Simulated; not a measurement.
**Ionisation of F: one atom, several choices of exchange strength α**

How much does the choice of exchange strength α matter for taking an electron from F? Both F ([He] 2s2 2p5) and F⁺ ([He] 2s2 2p4) are run for each choice.

Method: non-relativistic Kohn-Sham, spin-polarised, spherical densities, point nucleus; open shells are filled with parallel spins first. Code: a radial shooting solver on a logarithmic mesh, Libxc functionals.

### Step 1. What is computed

| Item | Value |
| --- | --- |
| element | fluorine (Z = 9) |
| charge | 0 |
| electrons | 9 |
| configuration | [He] 2s2 2p5 |
| ion | F⁺, [He] 2s2 2p4 |
| choices | α = 0.595; α = 0.667; α = 0.72; α = 0.782; α = 0.811; α = 0.817; α = 1.011 |

Outer shells as boxes (Hund's rule):

F
```
[He] core
2s [↑↓]
2p [↑↓][↑↓][↑ ]
```

F⁺
```
[He] core
2s [↑↓]
2p [↑↓][↑ ][↑ ]
```

### Step 2. α = 0.595: F

Input:

```text
Z 9
configuration [He] 2s2 2p5
relativity non-relativistic
functional xalpha 0.595
spin polarised
nucleus point
```

### Step 3. α = 0.595: F⁺

Input:

```text
Z 9
configuration [He] 2s2 2p4
relativity non-relativistic
functional xalpha 0.595
spin polarised
nucleus point
```

### Step 4. α = 0.667: F

Input:

```text
Z 9
configuration [He] 2s2 2p5
relativity non-relativistic
functional xalpha 0.667
spin polarised
nucleus point
```

### Step 5. α = 0.667: F⁺

Input:

```text
Z 9
configuration [He] 2s2 2p4
relativity non-relativistic
functional xalpha 0.667
spin polarised
nucleus point
```

### Step 6. α = 0.72: F

Input:

```text
Z 9
configuration [He] 2s2 2p5
relativity non-relativistic
functional xalpha 0.72
spin polarised
nucleus point
```

### Step 7. α = 0.72: F⁺

Input:

```text
Z 9
configuration [He] 2s2 2p4
relativity non-relativistic
functional xalpha 0.72
spin polarised
nucleus point
```

### Step 8. α = 0.782: F

Input:

```text
Z 9
configuration [He] 2s2 2p5
relativity non-relativistic
functional xalpha 0.782
spin polarised
nucleus point
```

### Step 9. α = 0.782: F⁺

Input:

```text
Z 9
configuration [He] 2s2 2p4
relativity non-relativistic
functional xalpha 0.782
spin polarised
nucleus point
```

### Step 10. α = 0.811: F

Input:

```text
Z 9
configuration [He] 2s2 2p5
relativity non-relativistic
functional xalpha 0.811
spin polarised
nucleus point
```

### Step 11. α = 0.811: F⁺

Input:

```text
Z 9
configuration [He] 2s2 2p4
relativity non-relativistic
functional xalpha 0.811
spin polarised
nucleus point
```

### Step 12. α = 0.817: F

Input:

```text
Z 9
configuration [He] 2s2 2p5
relativity non-relativistic
functional xalpha 0.817
spin polarised
nucleus point
```

### Step 13. α = 0.817: F⁺

Input:

```text
Z 9
configuration [He] 2s2 2p4
relativity non-relativistic
functional xalpha 0.817
spin polarised
nucleus point
```

### Step 14. α = 1.011: F

Input:

```text
Z 9
configuration [He] 2s2 2p5
relativity non-relativistic
functional xalpha 1.011
spin polarised
nucleus point
```

### Step 15. α = 1.011: F⁺

Input:

```text
Z 9
configuration [He] 2s2 2p4
relativity non-relativistic
functional xalpha 1.011
spin polarised
nucleus point
```

Q: Predict the outcome of this session. Wanted: for each run, exchange strength α; E(F); Δ-SCF; −ε(HOMO); <r> HOMO; error.

The runs gave:

```
exchange strength α  E(F) (hartree)  Δ-SCF (eV)  −ε(HOMO) (eV)  <r> HOMO (bohr)  error (eV)
          α = 0.595       -97.51377      15.190          7.914            1.167       -2.23
          α = 0.667       -98.47847      16.264          8.874            1.144       -1.16
           α = 0.72       -99.19408      17.079          9.611            1.127       -0.34
          α = 0.782      -100.03711      18.058         10.504            1.109       +0.64
          α = 0.811      -100.43360      18.526         10.934            1.101       +1.10
          α = 0.817      -100.51581      18.623         11.023            1.099       +1.20
          α = 1.011      -103.20566      21.914         14.092            1.049       +4.49
```

What this shows: The NIST Atomic Spectra Database lists 17.423 eV (measured). Nearest is α = 0.72 (-0.34 eV off), farthest α = 1.011 (+4.49 eV). The ionisation energies span 6.72 eV, the total energies of F 155 eV: most of the change in the total cancels in the difference. α = 2/3 is LDA exchange; there is no correlation term. The tabulated value is met near α = 0.74. Open shells are spherical and high-spin; term and fine-structure splittings are not resolved.

**Sources of the measured values.**

NIST Atomic Spectra Database reports: ionisation energy of F 17.4228 eV.

Timing: 14 timed runs behind this took 0.08 to 0.09 s of wall time each (median 0.08 s), on one thread (processor not recorded).
